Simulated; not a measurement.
# MnPd (P4/mmm): exchange couplings and spin waves

How strongly are the moments of MnPd (P4/mmm) coupled, and at what temperature would they order?

Method: DFT LDA, scalar-relativistic, plane waves, PAW.

1 further run of the same task is left out (set aside as unsound or not needed).

### 1 The starting structure

Symmetry: P4/mmm, No. 123, tetragonal system. Conventional cell: a = 2.877 Å, b = 2.877 Å, c = 3.585 Å, α = 90.00°, β = 90.00°, γ = 90.00°. Mn (site symmetry 4/mmm) is surrounded by 8 Pd at 2.71 Å and 4 Mn at 2.88 Å. Around Pd (site symmetry 4/mmm) lie 8 Mn at 2.71 Å and 4 Pd at 2.88 Å.

Structure file:

```cif
data_structure
_symmetry_space_group_name_H-M 'P 1'
_symmetry_Int_Tables_number 1
_cell_length_a 2.8770
_cell_length_b 2.8770
_cell_length_c 3.5850
_cell_angle_alpha 90.000
_cell_angle_beta 90.000
_cell_angle_gamma 90.000
_cell_volume 29.67
loop_
_atom_site_label
_atom_site_type_symbol
_atom_site_fract_x
_atom_site_fract_y
_atom_site_fract_z
_atom_site_occupancy
Mn1 Mn 0.00000 0.00000 0.00000 1
Pd1 Pd 0.50000 0.50000 0.50000 1
```

The cell is the deposited one, not relaxed. An earlier run on this cell at LDA gave -10.64 GPa at 14.837 Å³/atom (12×12×10 mesh), no gap, moments in the atoms' spheres Mn 3.81; Pd 0.37 μB. The cell is stretched at this level.

### 2 Exchange couplings, spin waves and anisotropy by the force theorem

The input, input.yaml:

```yaml
crystal:
  lattice:
    - [2.8769997588, 0.0, 0.0]
    - [0.0, 2.8769997588, 0.0]
    - [0.0, 0.0, 3.5849996993]
  atoms:
    - { symbol: Mn, position: [0.0, 0.0, 0.0], spin: 4.19 }
    - { symbol: Pd, position: [0.5, 0.5, 0.5] }
basis:
  ecutwfc: 420
  ecutrho_ratio: 4
kpoints:
  mp_grid: { grid: [10, 10, 8] }
  band_path:
    path:
      - [[0.0, 0.0, 0.0], [0.0, 0.5, 0.0], [0.5, 0.5, 0.0], [0.0, 0.0, 0.0], [0.0, 0.0, 0.5], [0.0, 0.5, 0.5], [0.5, 0.5, 0.5], [0.0, 0.0, 0.5]]
      - [[0.0, 0.5, 0.0], [0.0, 0.5, 0.5]]
      - [[0.5, 0.5, 0.0], [0.5, 0.5, 0.5]]
    npoints: 6
hamiltonian:
  xc: lda
scf:
  occupations: { method: gaussian, width: 0.05 }
  lower_state_search: "off"
output:
  forces: true
  stress: true
  eigenvalues: true
  populations: true
  eigenstates:
    nscf_kmesh: { grid: [10, 10, 8] }
    top_band: c38
    exchange_couplings: { magnetic: [{ site: 0 }] }
    magnetocrystalline_anisotropy: {}
magnetization:
  spin_polarized: true
checkpoint:
  read: start.run
  write: ck
  compress: false
  write_wavefunctions: false
  write_every: 100000
```

The run starts from a saved state of the same cell, the folder start.run.

Launch:

```console
$ dft run input.yaml --threads 4 --pin off --max-ram 9216MiB --backend cpu --events-out ev --progress --plain --runs-dir out
```

Output:

```text
Warning: checkpoint.read: spin seed differs: saved dc934aeeb8f2…, current 9e4eaf9668a4…; the loaded state replaces the seed-built initial guess (but the starting_ns of a DFT+U solve that opens without the state's occupation matrices), so the run may converge into the producing seed's basin, or, where the symmetry group that follows from this deck's starting moments and starting_ns does not hold the saved magnetisation, lose that magnetisation at its first build. Where atoms have moved since the state was saved, this difference can also decide whether moments are moved with them. A self-consistent run of this deck without the state starts from its starting moments and, under a DFT+U term, its starting_ns
Warning: RAYON_NUM_THREADS=4 ignored (pool sized by the plan → 4); use --threads N
Engine: dft, x86_64-unknown-linux-gnu
Pseudopotentials: kind: paw
Pseudopotential: Mn, paw, valence charge 15, recommended cutoff 420 eV (normal), Mn.paw
Pseudopotential: Pd, paw, valence charge 18, recommended cutoff 420 eV (normal), Pd.paw
Functional definition: SPW92
  exchange = slater_x
  correlation = pw_c
Crystal: 2 atoms, lattice volume = 29.674 Å³
Basis set: ecut = 420 eV, 575 PW (Γ)
Bands: 23, of which v1, the nominal top of the filled ones, is band 17 counted from 1 (16 counted from 0)
Symmetry: 16 space group operations
Space group: P4/mmm (ITA 123), of the structure as read, at distance tolerance 3.1e-5 Å
Magnetic group: BNS 123.339 (UNI 999), of the structure as read, at distance tolerance 3.1e-5 Å
k-points: 105 of 800
Non-local potential: Mn, projectors of the file, l = 0: 3, l = 1: 2, l = 2: 3, l = 3: 1
Non-local potential: Pd, projectors of the file, l = 0: 2, l = 1: 2, l = 2: 2, l = 3: 1
PAW form: soft (Blöchl's): semilocal exchange-correlation on the pseudo side does not see the compensation charge
PAW frozen core: Mn, regenerated for the run's functional, and the local potential with it (the file was generated under x = pbe(κ = 0.804, μ = 0.2195149727645171), c = pbe(β = 0.06672455060314922))
PAW frozen core: Pd, regenerated for the run's functional, and the local potential with it (the file was generated under x = pbe(κ = 0.804, μ = 0.2195149727645171), c = pbe(β = 0.06672455060314922))
PAW one-centre angular grid: Mn, 590 points (default); XC on 64 Gauss nodes
PAW one-centre angular grid: Pd, 590 points (default); XC on 64 Gauss nodes
Initial density: read from a saved state, or passed on in memory by an earlier SCF of this step, an earlier step, the calling program or the single point that the run made first
Stability of the state it starts from, as read at its close in the collinear treatment: not read negative (Ritz values of 1 − χ₀K, real part plus size of imaginary part, from 0.81 to 0.98, by its mixing steps under the symmetry group of the SCF that read it); its run was given moments
Starting moments: Σ|m| = 4.19 μB on 1 of 2 sites; this step starts from the density that it was given
Initial wavefunctions: pseudopotential atomic-orbital guess
Functional: x = slater, c = lda
iter 1 solved again at ethr=7.97e-7 eV; its pass at ethr=3.10e-3 eV (dr2=2.63e-4 eV) is discarded
SCF iter   1: F=—  HF=-10685.601405 eV  |F-HF|=—  |Δ(HF+E_count)|=         —  Δρ=1.52e-3 (↑1.01e-3 ↓1.52e-3)  dr2=2.11e-4  dr2_m=3.41e-4  M=4.296 μB ∫|m|=4.343 μB  β_m=0.30  ethr=7.97e-7  ⟨swp⟩=2.7  Hψ=29568  notcnv=0
preconditioner: auto → none  [metal: Δε(μ)=0.039 eV  Ē_g=8.869 eV  σ=0.050 eV  W_gap=0.40  n_scr=6 (ndim 8)  ℏωp=28.1 eV  f_vac=0.000  D(μ)=0.50/eV (n_scr^D=0)]
SCF iter   2: F=—  HF=-10685.601421 eV  |F-HF|=—  |Δ(HF+E_count)|=   1.62e-5  Δρ=1.01e-3 (↑7.76e-4 ↓1.01e-3)  dr2=1.14e-4  dr2_m=1.67e-4  M=4.296 μB ∫|m|=4.343 μB  β_m=0.47  ethr=6.39e-7  ⟨swp⟩=2.3  Hψ=6198  notcnv=0
SCF iter   3: F=—  HF=-10685.601516 eV  |F-HF|=—  |Δ(HF+E_count)|=   9.43e-5  Δρ=1.03e-3 (↑4.72e-4 ↓1.03e-3)  dr2=6.60e-4  dr2_m=5.31e-5  M=4.295 μB ∫|m|=4.342 μB  β_m=0.42  ethr=3.46e-7  ⟨swp⟩=2.2  Hψ=7223  notcnv=0
SCF iter   4: F=—  HF=-10685.601451 eV  |F-HF|=—  |Δ(HF+E_count)|=   6.44e-5  Δρ=2.41e-4 (↑2.41e-4 ↓7.80e-5)  dr2=1.07e-5  dr2_m=5.59e-6  M=4.295 μB ∫|m|=4.342 μB  β_m=0.39  ethr=3.46e-7  ⟨swp⟩=2.3  Hψ=7215  notcnv=0
SCF iter   5: F=—  HF=-10685.601451 eV  |F-HF|=—  |Δ(HF+E_count)|=   4.61e-7  Δρ=5.53e-5 (↑5.53e-5 ↓4.86e-5)  dr2=5.97e-7  dr2_m=3.86e-7  M=4.295 μB ∫|m|=4.342 μB  β_m=0.52  ethr=3.23e-8  ⟨swp⟩=2.3  Hψ=7184  notcnv=0
SCF iter   6: F=-10685.601451 eV  HF=-10685.601451 eV  |F-HF|=9.34e-9  |Δ(HF+E_count)|=   2.39e-7  Δρ=1.43e-5 (↑1.23e-5 ↓1.43e-5)  dr2=2.07e-8  dr2_m=3.56e-8  M=4.295 μB ∫|m|=4.342 μB  ethr=3.03e-10  ⟨swp⟩=3.1  Hψ=18086  notcnv=0
SCF 1 converged in 6 iterations: F = -10685.601451 eV  dr2 = 2.07e-8
NSCF: frozen V_eff on 57 k-points
NSCF: frozen V_eff on 105 k-points
Magnetocrystalline anisotropy: 0 of 105 k-points coupled
Magnetocrystalline anisotropy: 64 of 105 k-points coupled
Magnetocrystalline anisotropy: 105 of 105 k-points coupled
Exchange couplings: 0 of 2 parts done
Exchange couplings: 1 of 2 parts done
Exchange couplings: 0 of 5 parts done
Exchange couplings: 1 of 5 parts done
Exchange couplings: 2 of 5 parts done
Exchange couplings: 3 of 5 parts done
Exchange couplings: 4 of 5 parts done
SCF converged after 6 iterations
Magnetization: 4.2953 μB (18.6476 up, 14.3524 down)
Absolute magnetization: 4.3420 μB (∫|ρ↑−ρ↓|, with the PAW one-centre terms)
Spin contamination: 0.0751 ħ² per cell (⟨S²⟩ above its minimum at these occupations)
Per-site moments (μB) at R_I (Å): [(3.7912044107943053, 1.1184471415539647), (0.36692693530524984, 1.1184471415539647)]
Free energy (F): -10685.601451 eV
Harris-Foulkes:  -10685.601451 eV  (|F-HF|=9.34e-9)
Internal energy: -10685.600807 eV  (E = F + TS)
E sigma→0 (E₀):  -10685.601129 eV
Entropy (-TS):   -0.000644 eV (-0.322 meV/atom)
Fermi energy:    17.032380 eV
--- Per-component energies (eV) ---
  E_band       = -399.123863
  E_kinetic    = 814.010063
  E_local      = -3701.594204  (includes V_loc(G=0)·N_el)
  E_nonlocal   = 474.075511
  E_hartree    = 1502.057041
  E_xc         = -279.037303
  E_vxc        = -354.623447  (∫ρ·V_xc dr)
  E_paw        = -4868.288075  (= ΣΔE_a)
  E_vpaw       = -635.110779  (= ΣTr[D̂ρ^β])
  E_aug_tail   = 0.000185  (compensation charges beyond the density's cutoff)
  E_ewald      = -4627.888712
  E_core_change = 1.064687  (= ΣΔE_core)
  E_smearing   = -0.000644  (= −TS)
  E_closure    = -0.000000  (closes the sum)
  Σ components = -10685.601451   (vs F -10685.601451, Δ=0.00e0)
--- Forces (eV/Å), atoms counted from 1 ---
  atom   1  Mn    -0.00000000     0.00000000     0.00000000
  atom   2  Pd     0.00000000    -0.00000000     0.00000000
  max |Σ_I F_I| component: 6.11e-30 eV/Å
--- Stress (GPa, compression-positive) ---
       -9.907241       0.000000       0.000000
        0.000000      -9.907241       0.000000
        0.000000       0.000000     -12.994840
  P = ⅓ Tr σ = -10.9364 GPa (-109.364 kbar)
--- Band table (eV; the first three rows and the last of 210) ---
  k-point 0 ↑: bands = ["-67.5795", "-63.2457", "-33.3912", "-33.2898", "-33.2898", "-32.3160", "-32.2902", "-32.2902", "9.0265", "11.6315", "11.8311", "13.8124", "13.8124", "14.6626", "14.8362", "15.6688", "16.2829", "16.5527", "16.5527", "20.7580", "27.2401", "27.2401", "27.7901"]
  k-point 1 ↑: bands = ["-67.5794", "-63.2457", "-33.3896", "-33.2887", "-33.2887", "-32.3203", "-32.2913", "-32.2913", "9.2390", "11.7146", "11.9086", "13.8702", "13.8702", "14.5547", "14.8857", "15.6077", "16.2248", "16.3821", "16.3821", "19.7591", "27.6469", "27.6469", "29.0038"]
  k-point 2 ↑: bands = ["-67.5792", "-63.2458", "-33.3855", "-33.2861", "-33.2861", "-32.3308", "-32.2939", "-32.2939", "9.8495", "11.9128", "12.1260", "14.0424", "14.0424", "14.2646", "15.0273", "15.4400", "15.9556", "15.9556", "16.0624", "17.8700", "28.7731", "28.7731", "31.3645"]
  k-point 104 ↓: bands = ["-67.2551", "-59.2523", "-33.1014", "-33.1014", "-33.0496", "-28.5220", "-28.5220", "-28.4431", "12.5255", "13.1088", "13.1088", "15.4746", "15.8106", "16.4493", "16.4493", "16.5330", "19.0159", "19.8118", "25.1903", "25.1903", "25.2327", "25.2327", "26.0833"]
--- Löwdin populations: 2 sites ---
  site symbol       q [e]    m [muB]
     0     Mn     14.9507     3.9908
     1     Pd     17.3855     0.3574
  spilling = 0.020115 (of n_electrons = 33.000000)
```

Run time: 37 s. Hardware: 4 threads of AMD EPYC 7R32 (Zen 2), shared host; peak memory 0.84 GiB.

In short: volume 14.837 Å³/atom, pressure -10.94 GPa, a metal on this mesh, moments in the atoms' spheres Mn 3.79; Pd 0.37 μB.

The couplings, shell by shell. The energy is minus the sum of J e_i·e_j over ordered pairs of unit vectors, so each pair counts twice and positive J favours parallel moments:

```
atom  partner  distance (Å)  neighbours  J (meV)
 Mn1      Mn1          2.88           4  -29.257
 Mn1      Mn1          3.58           2   18.837
 Mn1      Mn1          4.07           4    0.368
 Mn1      Mn1          4.60           8   -1.414
 Mn1      Mn1          5.42           8   -0.906
 Mn1      Mn1          5.75           4    1.985
 Mn1      Mn1          6.43           8    0.932
 Mn1      Mn1          6.78           8   -0.505
 Mn1      Mn1          7.17           2   -2.278
 Mn1      Mn1          7.37          16   -0.093
 Mn1      Mn1          7.73           8   -0.749
 Mn1      Mn1          8.14           4    0.331
 Mn1      Mn1          8.24           8    0.173
 Mn1      Mn1          8.63           4   -0.610
```

Spin-wave energies at the named points (meV):

```
point    modes
    Γ     0.00
    X  -118.81
    M  -225.06
    Γ     0.00
    Z    50.64
    R   -62.77
    A  -157.95
    Z    50.64
    X  -118.81
    R   -62.77
    M  -225.06
    A  -157.95
```

Anisotropy by the force theorem, counted from the first direction:

```
         direction  energy (meV/cell)  spread over meshes (meV/cell)
(0.00, 0.00, 1.00)             0.0000                          0.000
(1.00, 0.00, 0.00)             0.0310                          0.229
(0.71, 0.71, 0.00)             0.0283                          0.208
(0.71, 0.00, 0.71)             0.0145                          0.121
```

### 3 Outcome

| quantity | value |
| --- | --- |
| strongest shell | Mn–Mn at 2.88 Å, J = -29.257 meV × 4 |
| highest spin wave on the path | 50.6 meV |
| mean-field ordering temperature | 1196 K at q = (-0.50, -0.50, 0.12) |
| anisotropy | not resolved |

The shell that weighs most is Mn–Mn at 2.88 Å and favours opposed moments. A spin-wave branch goes negative, so this collinear order is unstable against turning the moments. Mean-field theory leaves out fluctuations and tends to put the ordering too high. The program gives no random-phase temperature (state not lowest). The couplings belong to the order typed, which need not be the compound's real one. The anisotropy, 0.0310 meV per cell, is smaller than its spread over meshes, so no easy axis is named.
